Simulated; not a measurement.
# CH₃F₂Ga: a spread of methods and bases

Aim: run CH₃F₂Ga under a spread of inputs, and see what each costs and gives.

Program: an electronic-structure code, Gaussian basis. Level of theory: the settings change from run to run. These are calculated values, not measurements.

### Step 1. The relaxed structure

The structure was relaxed beforehand with PBE0-D4 in a triple-zeta def2 set.

SMILES `F[CH](F)[GaH2]`, 7 atoms, charge 0, spin multiplicity 1.

Atoms are counted from 1 here; the program's logs count them from 0.

Bond lengths: F1–C2 1.375 Å, C2–F3 1.368 Å, C2–Ga4 2.025 Å, C2–H5 1.096 Å, Ga4–H6 1.567 Å, Ga4–H7 1.563 Å. Angles: F1–C2–F3 107.1°, F1–C2–Ga4 107.6°, F1–C2–H5 106.6°, F3–C2–Ga4 110.8°, F3–C2–H5 106.8°, Ga4–C2–H5 117.4°, C2–Ga4–H6 119.1°, C2–Ga4–H7 117.3°, H6–Ga4–H7 123.6°.

### Step 2. BHLYP/def2-TZVP

Set apart from the defaults: finite nuclei.

Input file in.yaml:

```yaml
crystal:
  periodic: [false, false, false]
  atoms:
    - {symbol: F, position_ang: [-0.149913, -1.605825, 0.831774]}
    - {symbol: C, position_ang: [0.533647, -0.449318, 0.537057]}
    - {symbol: F, position_ang: [1.662769, -0.812126, -0.145601]}
    - {symbol: Ga, position_ang: [-0.669892, 0.695690, -0.621182]}
    - {symbol: H, position_ang: [0.862923, -0.027940, 1.493183]}
    - {symbol: H, position_ang: [-1.331685, 1.974316, -0.002960]}
    - {symbol: H, position_ang: [-0.907858, 0.225213, -2.092271]}
basis:
  gaussian: {orbitals: def2-TZVP, nuclear_model: gaussian}
hamiltonian: {xc: {name: BHLYP}}
output: {forces: true}
```

Run with:

```sh
$ dft run in.yaml --threads 2 --pin off --events-out ev --progress --plain --max-ram 4352MiB
```

The log of the run:

```text
Functional definition: BHLYP
  name "BHLYP"
  cite "Becke, J. Chem. Phys. 98, 1372 (1993) doi:10.1063/1.464304"
  cite "Becke, Phys. Rev. A 38, 3098 (1988) doi:10.1103/PhysRevA.38.3098"
  cite "Lee, Yang & Parr, Phys. Rev. B 37, 785 (1988) doi:10.1103/PhysRevB.37.785"
  parameter a = 0.5
  exchange = (1 - a)*b88_x + a*exact_x
  correlation = lyp_c
1156 factors; their error is unknown
mean field evaluation 1: about -58893.8026 eV, gradient 3.4e1 eV
mean field evaluation 2: about -58893.9869 eV, gradient 3.5e1 eV
mean field evaluation 4: about -58895.3972 eV, gradient 1.1e0 eV
mean field evaluation 8: about -58895.8356 eV, gradient 1.0e-1 eV
mean field -58895.83560463 eV, -2164.3820374390 hartree, gradient 5.6e-5 eV, S^2 0.000000; 0 other end points of the search recorded, 0 dependent functions left out
the calculation of the forces begins
reference -58895.83576275 eV, -2164.3820432499 hartree; 29, 29 occupied and 130, 130 virtual orbitals, 1156 factors
Total energy: -58895.83576275 eV, -2164.3820432499 hartree
Atom 0 at    -0.149913    -1.605825     0.831774 Å, force     0.214639     0.237347    -0.072789 eV/Å
Atom 1 at     0.533647    -0.449318     0.537057 Å, force     0.130311    -0.052585     0.215046 eV/Å
Atom 2 at     1.662769    -0.812126    -0.145601 Å, force    -0.272543     0.030930     0.182398 eV/Å
Atom 3 at    -0.669892     0.695690    -0.621182 Å, force    -0.042124     0.023424    -0.055239 eV/Å
Atom 4 at     0.862923    -0.027940     1.493183 Å, force    -0.095156    -0.188535    -0.331322 eV/Å
Atom 5 at    -1.331685     1.974316    -0.002960 Å, force     0.047869    -0.081353    -0.029979 eV/Å
Atom 6 at    -0.907858     0.225213    -2.092271 Å, force     0.017004     0.030772     0.091884 eV/Å
Dipole moment:    -0.140268     0.417544     0.061130 e Å
```

Wall time 2.7 s (2 threads of Arm Neoverse V2, shared host).

Largest force 0.393 eV/Å, dipole 2.14 D.

### Step 3. wB97X/def2-SVP

Set apart from the defaults: atoms shaken by 0.03 Å, high accuracy.

Input file in.yaml:

```yaml
crystal:
  periodic: [false, false, false]
  atoms:
    - {symbol: F, position_ang: [-0.173332, -1.615165, 0.788307]}
    - {symbol: C, position_ang: [0.507099, -0.449197, 0.554138]}
    - {symbol: F, position_ang: [1.607385, -0.807958, -0.160486]}
    - {symbol: Ga, position_ang: [-0.643531, 0.738963, -0.589277]}
    - {symbol: H, position_ang: [0.913127, -0.014341, 1.529914]}
    - {symbol: H, position_ang: [-1.370004, 1.997073, 0.022664]}
    - {symbol: H, position_ang: [-0.868001, 0.228842, -2.120683]}
basis:
  gaussian: {orbitals: def2-SVP}
hamiltonian: {xc: {name: wB97X}}
accuracy: high
output: {forces: true}
```

Same command.

The log of the run:

```text
Functional definition: wB97X
  name "wB97X"
  cite "Chai & Head-Gordon, J. Chem. Phys. 128, 084106 (2008) doi:10.1063/1.2834918"
  cite "Becke, J. Chem. Phys. 107, 8554 (1997) doi:10.1063/1.475007"
  parameter omega = 0.3/bohr
  parameter cx = 0.157706
  parameter cx1 = 0.726479
  parameter cx2 = 1.04760
  parameter cx3 = -5.70635
  parameter cx4 = 13.2794
  parameter css1 = -4.33879
  parameter css2 = 18.2308
  parameter css3 = -31.7430
  parameter css4 = 17.2901
  parameter cos1 = 2.37031
  parameter cos2 = -11.3995
  parameter cos3 = 6.58405
  parameter cos4 = -3.78132
  # The coefficients of nought are those of the uniform gas.
  exchange = spin_sum(e_x_unif_sr(omega)*poly(b97_u_x, 1 - cx, cx1, cx2, cx3, cx4)) + cx*exact_x_sr(omega)
      + exact_x_lr(omega)
  correlation = spin_sum(e_c_pw_same_spin*poly(b97_u_same, 1, css1, css2, css3, css4))
      + integral(e_c_pw_opposite_spin*poly(b97_u_opposite, 1, cos1, cos2, cos3, cos4))
1908 factors; integrals over basis functions are off by at most 4.4e-9 eV
339 factors; integrals over basis functions are off by at most 2.0e-9 eV
mean field evaluation 1: about -58882.5984 eV, gradient 3.4e1 eV
mean field evaluation 2: about -58882.9410 eV, gradient 3.4e1 eV
mean field evaluation 4: about -58884.4202 eV, gradient 5.9e-1 eV
mean field evaluation 8: about -58884.5015 eV, gradient 9.1e-2 eV
mean field evaluation 16: about -58884.5016 eV, gradient 7.7e-5 eV
mean field -58884.50155487 eV, -2163.9655187928 hartree, gradient 9.7e-8 eV, S^2 0.000000; 0 other end points of the search recorded, 0 dependent functions left out
the calculation of the forces begins
reference -58884.50155184 eV, -2163.9655186815 hartree; 29, 29 occupied and 60, 60 virtual orbitals, 1908 factors
Total energy: -58884.50155184 eV, -2163.9655186815 hartree
Atom 0 at    -0.173332    -1.615165     0.788307 Å, force    -0.141281     0.297364     0.346177 eV/Å
Atom 1 at     0.507099    -0.449197     0.554138 Å, force     0.522961     0.355096     0.603306 eV/Å
Atom 2 at     1.607385    -0.807958    -0.160486 Å, force     0.404256     0.058664    -0.308733 eV/Å
Atom 3 at    -0.643531     0.738963    -0.589277 Å, force    -0.394370    -0.305361    -0.640010 eV/Å
Atom 4 at     0.913127    -0.014341     1.529914 Å, force    -0.696208    -0.629839    -0.718314 eV/Å
Atom 5 at    -1.370004     1.997073     0.022664 Å, force     0.141415    -0.110114    -0.109698 eV/Å
Atom 6 at    -0.868001     0.228842    -2.120683 Å, force     0.163227     0.334191     0.827271 eV/Å
Dipole moment:    -0.075230     0.392431     0.113100 e Å
```

Wall time 14 s (2 threads of Arm Neoverse V2, shared host); peak memory 0.51 GiB.

Largest force 1.182 eV/Å, dipole 1.99 D.

### Step 4. BHLYP/def2-mTZVPP

This run has charge -1, multiplicity 2.

Input file in.yaml:

```yaml
crystal:
  periodic: [false, false, false]
  atoms:
    - {symbol: F, position_ang: [-0.149913, -1.605825, 0.831774]}
    - {symbol: C, position_ang: [0.533647, -0.449318, 0.537057]}
    - {symbol: F, position_ang: [1.662769, -0.812126, -0.145601]}
    - {symbol: Ga, position_ang: [-0.669892, 0.695690, -0.621182]}
    - {symbol: H, position_ang: [0.862923, -0.027940, 1.493183]}
    - {symbol: H, position_ang: [-1.331685, 1.974316, -0.002960]}
    - {symbol: H, position_ang: [-0.907858, 0.225213, -2.092271]}
basis:
  gaussian: {orbitals: def2-mTZVPP}
total_charge: -1
magnetization: {spin_polarized: true, initial_magnetization: 1}
hamiltonian: {xc: {name: BHLYP}}
```

Launched as before.

The log of the run:

```text
Functional definition: BHLYP
  name "BHLYP"
  cite "Becke, J. Chem. Phys. 98, 1372 (1993) doi:10.1063/1.464304"
  cite "Becke, Phys. Rev. A 38, 3098 (1988) doi:10.1103/PhysRevA.38.3098"
  cite "Lee, Yang & Parr, Phys. Rev. B 37, 785 (1988) doi:10.1103/PhysRevB.37.785"
  parameter a = 0.5
  exchange = (1 - a)*b88_x + a*exact_x
  correlation = lyp_c
1070 factors; integrals over basis functions are off by at most 1.0e-3 eV
mean field evaluation 1: about -58893.8602 eV, gradient 2.1e1 eV
mean field evaluation 2: about -58894.8313 eV, gradient 1.8e1 eV
mean field evaluation 4: about -58895.8963 eV, gradient 7.5e-1 eV
mean field evaluation 8: about -58895.9151 eV, gradient 3.2e-2 eV
mean field evaluation 16: about -58895.9151 eV, gradient 5.0e-5 eV
mean field -58895.91508639 eV, -2164.3849583398 hartree, gradient 5.1e-5 eV, S^2 0.754103; 0 other end points of the search recorded, 0 dependent functions left out
reference -58895.91524660 eV, -2164.3849642273 hartree; 30, 29 occupied and 88, 89 virtual orbitals, 1070 factors
Total energy: -58895.91524660 eV, -2164.3849642273 hartree
```

Run time: 3.1 s. Hardware: 2 threads of Arm Neoverse V2, shared host.

⟨S²⟩ 0.754.

### Step 5. B97/def2-TZVPD

This run has density fitting with cc-pVTZ-jkfit, high accuracy.

Edit in.yaml of step 4 so:

```diff
@@ -11,5 +11,5 @@
 basis:
-  gaussian: {orbitals: def2-mTZVPP}
-total_charge: -1
-magnetization: {spin_polarized: true, initial_magnetization: 1}
-hamiltonian: {xc: {name: BHLYP}}
+  gaussian: {orbitals: def2-TZVPD, fitting: {mean_field: cc-pVTZ-jkfit}}
+hamiltonian: {xc: {name: B97}}
+accuracy: high
+output: {forces: true}
```

Same command.

The log of the run:

```text
Functional definition: B97
  name "B97"
  cite "Becke, J. Chem. Phys. 107, 8554 (1997) doi:10.1063/1.475007"
  parameter cx = 0.1943
  parameter cx0 = 0.8094
  parameter cx1 = 0.5073
  parameter cx2 = 0.7481
  parameter css0 = 0.1737
  parameter css1 = 2.3487
  parameter css2 = -2.4868
  parameter cos0 = 0.9454
  parameter cos1 = 0.7471
  parameter cos2 = -4.5961
  exchange = spin_sum(e_x_unif_s*poly(b97_u_x, cx0, cx1, cx2)) + cx*exact_x
  correlation = spin_sum(e_c_pw_same_spin*poly(b97_u_same, css0, css1, css2))
      + integral(e_c_pw_opposite_spin*poly(b97_u_opposite, cos0, cos1, cos2))
534 factors; integrals over basis functions are off by at most 8.3e-1 eV
mean field evaluation 1: about -58892.4827 eV, gradient 4.0e1 eV
mean field evaluation 2: about -58891.0303 eV, gradient 5.5e1 eV
mean field evaluation 4: about -58894.8260 eV, gradient 2.2e0 eV
mean field evaluation 8: about -58894.8340 eV, gradient 3.3e-2 eV
mean field evaluation 16: about -58894.8340 eV, gradient 1.3e-6 eV
mean field -58894.83403029 eV, -2164.3452302608 hartree, gradient 4.5e-8 eV, S^2 0.000000; 0 other end points of the search recorded, 0 dependent functions left out
the calculation of the forces begins
reference -58894.83403341 eV, -2164.3452303757 hartree; 29, 29 occupied and 169, 169 virtual orbitals, 534 factors
Total energy: -58894.83403341 eV, -2164.3452303757 hartree
Atom 0 at    -0.149913    -1.605825     0.831774 Å, force    -0.194403    -0.337138     0.109953 eV/Å
Atom 1 at     0.533647    -0.449318     0.537057 Å, force    -0.036657     0.281066     0.143789 eV/Å
Atom 2 at     1.662769    -0.812126    -0.145601 Å, force     0.345734    -0.099524    -0.179748 eV/Å
Atom 3 at    -0.669892     0.695690    -0.621182 Å, force    -0.094813     0.104279    -0.084453 eV/Å
Atom 4 at     0.862923    -0.027940     1.493183 Å, force     0.022202     0.014086     0.050023 eV/Å
Atom 5 at    -1.331685     1.974316    -0.002960 Å, force    -0.030134     0.057661     0.027501 eV/Å
Atom 6 at    -0.907858     0.225213    -2.092271 Å, force    -0.011930    -0.020429    -0.067064 eV/Å
Dipole moment:    -0.122073     0.376860     0.063316 e Å
```

Run time: 19 s. Hardware: 2 threads of Arm Neoverse V2, shared host; peak memory 0.51 GiB.

Largest force 0.404 eV/Å, dipole 1.93 D.

### Step 6. PBEsol/def2-SVPD

Set apart from the defaults: finite nuclei, D3(BJ) with three-body dispersion.

Edit in.yaml of step 5 so:

```diff
@@ -11,5 +11,4 @@
 basis:
-  gaussian: {orbitals: def2-TZVPD, fitting: {mean_field: cc-pVTZ-jkfit}}
-hamiltonian: {xc: {name: B97}}
-accuracy: high
+  gaussian: {orbitals: def2-SVPD, nuclear_model: gaussian}
+hamiltonian: {xc: {name: PBEsol}, dispersion: d3bjatm}
 output: {forces: true}
```

Launched as before.

The log of the run:

```text
Functional definition: PBEsol
  name "PBEsol"
  cite "Perdew et al., Phys. Rev. Lett. 100, 136406 (2008) doi:10.1103/PhysRevLett.100.136406"
  cite "Perdew, Burke & Ernzerhof, Phys. Rev. Lett. 77, 3865 (1996) doi:10.1103/PhysRevLett.77.3865"
  parent pbesol
  exchange = pbesol_x
  correlation = pbesol_c
1146 factors; their error is unknown
mean field evaluation 1: about -58807.8870 eV, gradient 4.5e1 eV
mean field evaluation 2: about -58803.2579 eV, gradient 7.2e1 eV
mean field evaluation 4: about -58811.0128 eV, gradient 4.3e0 eV
mean field evaluation 8: about -58810.9876 eV, gradient 1.4e-1 eV
mean field evaluation 16: about -58810.9876 eV, gradient 1.2e-5 eV
mean field -58810.98761066 eV, -2161.2639311728 hartree, gradient 1.2e-5 eV, S^2 0.000000; 0 other end points of the search recorded, 0 dependent functions left out
the calculation of the forces begins
reference -58810.98765801 eV, -2161.2639329128 hartree; 29, 29 occupied and 99, 99 virtual orbitals, 1146 factors
Total energy: -58811.02307029 eV, -2161.2652342899 hartree
Atom 0 at    -0.149913    -1.605825     0.831774 Å, force    -0.216323    -0.262656     0.071674 eV/Å
Atom 1 at     0.533647    -0.449318     0.537057 Å, force    -0.251268     0.046730    -0.442677 eV/Å
Atom 2 at     1.662769    -0.812126    -0.145601 Å, force     0.286962    -0.049541    -0.191436 eV/Å
Atom 3 at    -0.669892     0.695690    -0.621182 Å, force     0.033352    -0.023484     0.041437 eV/Å
Atom 4 at     0.862923    -0.027940     1.493183 Å, force     0.186609     0.263909     0.559937 eV/Å
Atom 5 at    -1.331685     1.974316    -0.002960 Å, force    -0.033355     0.058161     0.027397 eV/Å
Atom 6 at    -0.907858     0.225213    -2.092271 Å, force    -0.005977    -0.033118    -0.066332 eV/Å
Dipole moment:    -0.111498     0.355643     0.067088 e Å
```

It took 1.7 s on 2 threads of Arm Neoverse V2, shared host.

Largest force 0.647 eV/Å, dipole 1.82 D.

[end of part 1 of 2]
